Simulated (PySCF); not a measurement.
# RbBr at other levels of theory

Starting from one script, swap the method and compare what comes out for RbBr.

Computed with PySCF 2.14.0. Level: method and basis as typed in the scripts.

5 further runs of the same task are left out: 1 for a known fault of the program, 4 that didn't finish.

## 1. Where the work starts

RbBr: 2 atoms, charge 0, spin multiplicity 1.

Bond lengths: Rb1–Br2 2.953 Å.

## 2. The base run

Input file input.py:

```python
from pyscf import gto, dft

mol = gto.M(
    atom='Rb 0 0 0; Br 0 0 2.953',
    basis='3-21g',
    charge=0,
    spin=0,
    verbose=4,
)
mf = dft.RKS(mol, xc='pw91')
mf.kernel()
mf.stability(internal=True, external=True)
mf.dip_moment()
print('orbital energies (hartree):', mf.mo_energy[..., max(0, mol.nelec[1]-3):mol.nelec[0]+3].round(4))
```

Command:

```bash
> python input.py
```

Standard output:

```text
PySCF version 2.14.0

[INPUT] verbose = 4
[INPUT] num. atoms = 2
[INPUT] num. electrons = 72
[INPUT] charge = 0
[INPUT] spin (= nelec alpha-beta = 2S) = 0
[INPUT] symmetry False subgroup None
[INPUT] Mole.unit = angstrom
[INPUT] Symbol           X                Y                Z      unit          X                Y                Z       unit  Magmom
[INPUT]  1 Rb     0.000000000000   0.000000000000   0.000000000000 AA    0.000000000000   0.000000000000   0.000000000000 Bohr   0.0
[INPUT]  2 Br     0.000000000000   0.000000000000   2.953000000000 AA    0.000000000000   0.000000000000   5.580361245841 Bohr   0.0

nuclear repulsion = 232.063829373993
number of shells = 22
number of NR pGTOs = 120
number of NR cGTOs = 48
basis = 3-21g
ecp = {}

******** <class 'pyscf.dft.rks.RKS'> ********
method = RKS
initial guess = minao
damping factor = 0
level_shift factor = 0
DIIS = <class 'pyscf.scf.diis.CDIIS'>
diis_start_cycle = 1
diis_space = 8
diis_damp = 0
SCF conv_tol = 1e-09
SCF conv_tol_grad = None
SCF max_cycles = 50
direct_scf = True
direct_scf_tol = 1e-13
XC library pyscf.dft.libxc version 7.0.0
    S. Lehtola, C. Steigemann, M. J.T. Oliveira, and M. A.L. Marques.,  SoftwareX 7, 1–5 (2018)
XC functionals = pw91
    J. P. Perdew. In P. Ziesche and H. Eschrig, editors, Proceedings of the 75. WE-Heraeus-Seminar and 21st Annual International Symposium on Electronic Structure of Solids, 11. Berlin, 1991. Akademie Verlag.
    J. P. Perdew, J. A. Chevary, S. H. Vosko, K. A. Jackson, M. R. Pederson, D. J. Singh, and C. Fiolhais.,  Phys. Rev. B 46, 6671 (1992)
    J. P. Perdew, J. A. Chevary, S. H. Vosko, K. A. Jackson, M. R. Pederson, D. J. Singh, and C. Fiolhais.,  Phys. Rev. B 48, 4978 (1993)
    J. P. Perdew. In P. Ziesche and H. Eschrig, editors, Proceedings of the 75. WE-Heraeus-Seminar and 21st Annual International Symposium on Electronic Structure of Solids, 11. Berlin, 1991. Akademie Verlag.
    J. P. Perdew, J. A. Chevary, S. H. Vosko, K. A. Jackson, M. R. Pederson, D. J. Singh, and C. Fiolhais.,  Phys. Rev. B 46, 6671 (1992)
    J. P. Perdew, J. A. Chevary, S. H. Vosko, K. A. Jackson, M. R. Pederson, D. J. Singh, and C. Fiolhais.,  Phys. Rev. B 48, 4978 (1993)
radial grids:
    Treutler-Ahlrichs [JCP 102, 346 (1995); DOI:10.1063/1.469408] (M4) radial grids

becke partition: Becke, JCP 88, 2547 (1988); DOI:10.1063/1.454033
pruning grids: <function nwchem_prune>
grids dens level: 3
symmetrized grids: False
atomic radii adjust function: <function treutler_atomic_radii_adjust>
small_rho_cutoff = 0
Set gradient conv threshold to 3.16228e-05
Initial guess from minao.
tot grids = 42336
init E= -5482.64791045933
  HOMO = -0.359263584428927  LUMO = -0.108138885197991  gap/eV = 6.83345
cycle= 1 E= -5488.52654294882  delta_E= -5.88  |g|= 0.397  |ddm|= 1.05
  HOMO = -0.0417921472287439  LUMO = -0.0314472547689824  gap/eV = 0.28150
cycle= 2 E= -5486.68581924894  delta_E= 1.84  |g|= 1.82  |ddm|= 3.41
  HOMO = -0.155942110874125  LUMO = -0.0663800057399689  gap/eV = 2.43711
cycle= 3 E= -5488.59119220933  delta_E= -1.91  |g|= 0.0751  |ddm|= 3.05
  HOMO = -0.133401317992489  LUMO = -0.0810969222501039  gap/eV = 1.42328
cycle= 4 E= -5488.59190681175  delta_E= -0.000715  |g|= 0.0447  |ddm|= 0.311
  HOMO = -0.142165826540771  LUMO = -0.0792458352030317  gap/eV = 1.71214
cycle= 5 E= -5488.59332576309  delta_E= -0.00142  |g|= 0.00382  |ddm|= 0.161
  HOMO = -0.143389178999716  LUMO = -0.080405882563235  gap/eV = 1.71386
cycle= 6 E= -5488.59333150457  delta_E= -5.74e-06  |g|= 0.000419  |ddm|= 0.00827
  HOMO = -0.143510949817758  LUMO = -0.0804296818593863  gap/eV = 1.71653
cycle= 7 E= -5488.59333162276  delta_E= -1.18e-07  |g|= 1.88e-05  |ddm|= 0.00161
  HOMO = -0.143509014373608  LUMO = -0.0804371187418395  gap/eV = 1.71627
cycle= 8 E= -5488.59333162311  delta_E= -3.53e-10  |g|= 1.87e-06  |ddm|= 0.000104
  HOMO = -0.143510273154871  LUMO = -0.0804365995034775  gap/eV = 1.71632
Extra cycle  E= -5488.59333162311  delta_E= 3.64e-12  |g|= 4.11e-06  |ddm|= 2.06e-05
converged SCF energy = -5488.59333162311
rhf_internal: lowest eigs of H = [0.26506609 0.26506612 0.38809256]
<class 'pyscf.dft.rks.RKS'> wavefunction is stable in the internal stability analysis
rhf_real2complex: lowest eigs of H = [0.06307085 0.06307085 0.07462441]
<class 'pyscf.dft.rks.RKS'> wavefunction is stable in the real -> complex stability analysis
rhf_external: lowest eigs of H = [0.06170939 0.06170945 0.07517946]
<class 'pyscf.dft.rks.RKS'> wavefunction is stable in the RHF/RKS -> UHF/UKS stability analysis
Dipole moment(X, Y, Z, Debye):  0.00000, -0.00000, -10.76116
orbital energies (hartree): [-0.1551 -0.1435 -0.1435 -0.0804 -0.0192 -0.0192]
```

Wall time 8 s (1 thread, shared host).

In short: E(SCF) = -5488.593332 Eh, 8 cycles, μ = 10.76 D, internal stable; real -> complex stable; RHF/RKS -> UHF/UKS stable.

No relativity is included for the heavy element. The bond length is a typed value, not an optimised one.

## 3. MP2 (RHF)

Edit 1 changes step after the SCF: stability → mp2; SCF type: RKS → RHF; functional: pw91 → none (Hartree–Fock); frozen orbitals: none → 18.

Edit input.py of step 2 so:

```diff
@@ -1,2 +1,2 @@
-from pyscf import gto, dft
+from pyscf import gto, scf, mp
 
@@ -9,5 +9,5 @@
 )
-mf = dft.RKS(mol, xc='pw91')
+mf = scf.RHF(mol)
 mf.kernel()
-mf.stability(internal=True, external=True)
+mp.MP2(mf, frozen=18).kernel()
 mf.dip_moment()
```

Command:

```bash
> python input.py
```

Standard output:

```text
[... 20 set-up lines left out, the same as in an earlier log ...]
******** <class 'pyscf.scf.hf.RHF'> ********
method = RHF
[... 14 set-up lines left out, the same as in an earlier log ...]
init E= -5478.49696949279
  HOMO = -0.448387659364603  LUMO = -0.0734451425141388  gap/eV = 10.20271
cycle= 1 E= -5484.79036183571  delta_E= -6.29  |g|= 0.325  |ddm|= 1.04
  HOMO = -0.210097416224153  LUMO = -0.0181198036064372  gap/eV = 5.22398
cycle= 2 E= -5484.82461275623  delta_E= -0.0343  |g|= 0.0807  |ddm|= 0.759
  HOMO = -0.272332629100152  LUMO = -0.0166631875298442  gap/eV = 6.95712
cycle= 3 E= -5484.82636204949  delta_E= -0.00175  |g|= 0.00439  |ddm|= 0.126
  HOMO = -0.274534468262306  LUMO = -0.0163419453151148  gap/eV = 7.02578
cycle= 4 E= -5484.82638158536  delta_E= -1.95e-05  |g|= 0.000959  |ddm|= 0.0215
  HOMO = -0.274979662525381  LUMO = -0.016231900076779  gap/eV = 7.04089
cycle= 5 E= -5484.82638257596  delta_E= -9.91e-07  |g|= 0.000134  |ddm|= 0.00452
  HOMO = -0.275013034679876  LUMO = -0.0162202578209358  gap/eV = 7.04211
cycle= 6 E= -5484.82638260902  delta_E= -3.31e-08  |g|= 2.79e-05  |ddm|= 0.000676
  HOMO = -0.275016606638256  LUMO = -0.0162184975434865  gap/eV = 7.04226
cycle= 7 E= -5484.82638261072  delta_E= -1.7e-09  |g|= 6.45e-06  |ddm|= 0.000174
  HOMO = -0.27501542705166  LUMO = -0.0162183173834112  gap/eV = 7.04223
cycle= 8 E= -5484.82638261081  delta_E= -8.55e-11  |g|= 1.22e-06  |ddm|= 3.57e-05
  HOMO = -0.275015627320237  LUMO = -0.0162182932975996  gap/eV = 7.04223
Extra cycle  E= -5484.82638261081  delta_E= -9.09e-12  |g|= 5.43e-07  |ddm|= 5.99e-06
converged SCF energy = -5484.82638261081

******** <class 'pyscf.mp.mp2.RMP2'> ********
nocc = 18, nmo = 30
frozen orbitals 18
E(RMP2) = -5484.85899429723  E_corr = -0.03261168641472
E(SCS-RMP2) = -5484.85899138063  E_corr = -0.032608769818094
E_corr(same-spin) = -0.00752913909181153
E_corr(oppo-spin) = -0.0250825473229085
Dipole moment(X, Y, Z, Debye): -0.00000, -0.00000, -12.71516
orbital energies (hartree): [-0.2801 -0.275  -0.275  -0.0162  0.024   0.024 ]
```

Wall time 0.74 s (1 thread, shared host).

This run: E(SCF) = -5484.826383 Eh, 8 cycles, E(MP2) − E(SCF) = -0.03261 Eh, μ = 12.72 D (of the SCF density).

## 4. MP2 (RHF)

Edit 2 changes step after the SCF: stability → mp2; SCF type: RKS → RHF; functional: pw91 → none (Hartree–Fock).

Edit input.py of step 2 so:

```diff
@@ -1,2 +1,2 @@
-from pyscf import gto, dft
+from pyscf import gto, scf, mp
 
@@ -9,5 +9,5 @@
 )
-mf = dft.RKS(mol, xc='pw91')
+mf = scf.RHF(mol)
 mf.kernel()
-mf.stability(internal=True, external=True)
+mp.MP2(mf).kernel()
 mf.dip_moment()
```

Command:

```bash
> python input.py
```

Standard output, cut to the lines that bear on the results:

```text
[lines on the frontier levels of each cycle are left out]
[... 36 set-up lines left out, the same as in an earlier log ...]
init E= -5478.49696949279
cycle= 1 E= -5484.79036183571  delta_E= -6.29  |g|= 0.325  |ddm|= 1.04
cycle= 2 E= -5484.82461275623  delta_E= -0.0343  |g|= 0.0807  |ddm|= 0.759
cycle= 3 E= -5484.82636204949  delta_E= -0.00175  |g|= 0.00439  |ddm|= 0.126
cycle= 4 E= -5484.82638158536  delta_E= -1.95e-05  |g|= 0.000959  |ddm|= 0.0215
cycle= 5 E= -5484.82638257596  delta_E= -9.91e-07  |g|= 0.000134  |ddm|= 0.00452
cycle= 6 E= -5484.82638260902  delta_E= -3.31e-08  |g|= 2.79e-05  |ddm|= 0.000676
cycle= 7 E= -5484.82638261072  delta_E= -1.7e-09  |g|= 6.45e-06  |ddm|= 0.000174
cycle= 8 E= -5484.82638261081  delta_E= -8.55e-11  |g|= 1.22e-06  |ddm|= 3.57e-05
Extra cycle  E= -5484.82638261081  delta_E= -9.09e-12  |g|= 5.43e-07  |ddm|= 5.99e-06
converged SCF energy = -5484.82638261081

******** <class 'pyscf.mp.mp2.RMP2'> ********
nocc = 36, nmo = 48
E(RMP2) = -5484.86161846127  E_corr = -0.0352358504594386
E(SCS-RMP2) = -5484.86143899939  E_corr = -0.0350563885726408
E_corr(same-spin) = -0.00833842151386799
E_corr(oppo-spin) = -0.0268974289455706
Dipole moment(X, Y, Z, Debye): -0.00000, -0.00000, -12.71516
orbital energies (hartree): [-0.2801 -0.275  -0.275  -0.0162  0.024   0.024 ]
```

Run time: 0.7 s. Hardware: 1 thread, shared host.

This run: E(SCF) = -5484.826383 Eh, 8 cycles, E(MP2) − E(SCF) = -0.03524 Eh, μ = 12.72 D (of the SCF density).

## 5. 0.5*hf+0.5*b88,lyp

Edit 3 changes functional: pw91 → 0.5*hf+0.5*b88,lyp.

Edit input.py of step 2 so:

```diff
@@ -9,3 +9,3 @@
 )
-mf = dft.RKS(mol, xc='pw91')
+mf = dft.RKS(mol, xc='0.5*hf+0.5*b88,lyp')
 mf.kernel()
```

Command:

```bash
> python input.py
```

Standard output:

```text
[... 36 set-up lines left out, the same as in an earlier log ...]
XC functionals = 0.5*hf+0.5*b88,lyp
    A. D. Becke.,  Phys. Rev. A 38, 3098 (1988)
    C. Lee, W. Yang, and R. G. Parr.,  Phys. Rev. B 37, 785 (1988)
    B. Miehlich, A. Savin, H. Stoll, and H. Preuss.,  Chem. Phys. Lett. 157, 200 (1989)
[... 12 set-up lines left out, the same as in an earlier log ...]
init E= -5482.18773785131
  HOMO = -0.41736639093869  LUMO = -0.0973600320615858  gap/eV = 8.70782
cycle= 1 E= -5488.27978056716  delta_E= -6.09  |g|= 0.357  |ddm|= 1.03
  HOMO = -0.129732639227266  LUMO = -0.0474743317632207  gap/eV = 2.23836
cycle= 2 E= -5488.30589521939  delta_E= -0.0261  |g|= 0.241  |ddm|= 1.24
  HOMO = -0.218828853095649  LUMO = -0.0485679728998498  gap/eV = 4.63303
cycle= 3 E= -5488.32698045805  delta_E= -0.0211  |g|= 0.00981  |ddm|= 0.496
  HOMO = -0.21358729595399  LUMO = -0.0492303753911478  gap/eV = 4.47238
cycle= 4 E= -5488.32703459598  delta_E= -5.41e-05  |g|= 0.00116  |ddm|= 0.037
  HOMO = -0.214227022287189  LUMO = -0.0490876786390643  gap/eV = 4.49367
cycle= 5 E= -5488.32703534222  delta_E= -7.46e-07  |g|= 9.44e-05  |ddm|= 0.00324
  HOMO = -0.214256563401548  LUMO = -0.0490660074341156  gap/eV = 4.49506
cycle= 6 E= -5488.32703535956  delta_E= -1.73e-08  |g|= 1.04e-05  |ddm|= 0.000622
  HOMO = -0.214251080766788  LUMO = -0.0490640514204091  gap/eV = 4.49497
cycle= 7 E= -5488.3270353598  delta_E= -2.35e-10  |g|= 6.28e-07  |ddm|= 8.54e-05
  HOMO = -0.21425105353154  LUMO = -0.0490640113769896  gap/eV = 4.49497
Extra cycle  E= -5488.32703535981  delta_E= -1.27e-11  |g|= 1.53e-07  |ddm|= 5.16e-06
converged SCF energy = -5488.32703535981
rhf_internal: lowest eigs of H = [0.42559397 0.42559473 0.48868942]
<class 'pyscf.dft.rks.RKS'> wavefunction is stable in the internal stability analysis
rhf_real2complex: lowest eigs of H = [0.10469894 0.10469963 0.11414186]
<class 'pyscf.dft.rks.RKS'> wavefunction is stable in the real -> complex stability analysis
rhf_external: lowest eigs of H = [0.10355801 0.10355809 0.10530233]
<class 'pyscf.dft.rks.RKS'> wavefunction is stable in the RHF/RKS -> UHF/UKS stability analysis
Dipole moment(X, Y, Z, Debye):  0.00000, -0.00000, -12.02300
orbital energies (hartree): [-0.2217 -0.2143 -0.2143 -0.0491  0.0047  0.0047]
```

It took 4.7 s on 1 thread, shared host.

Result: E(SCF) = -5488.327035 Eh, 7 cycles, μ = 12.02 D, internal stable; real -> complex stable; RHF/RKS -> UHF/UKS stable.

(Continued in part 2 of 3.)
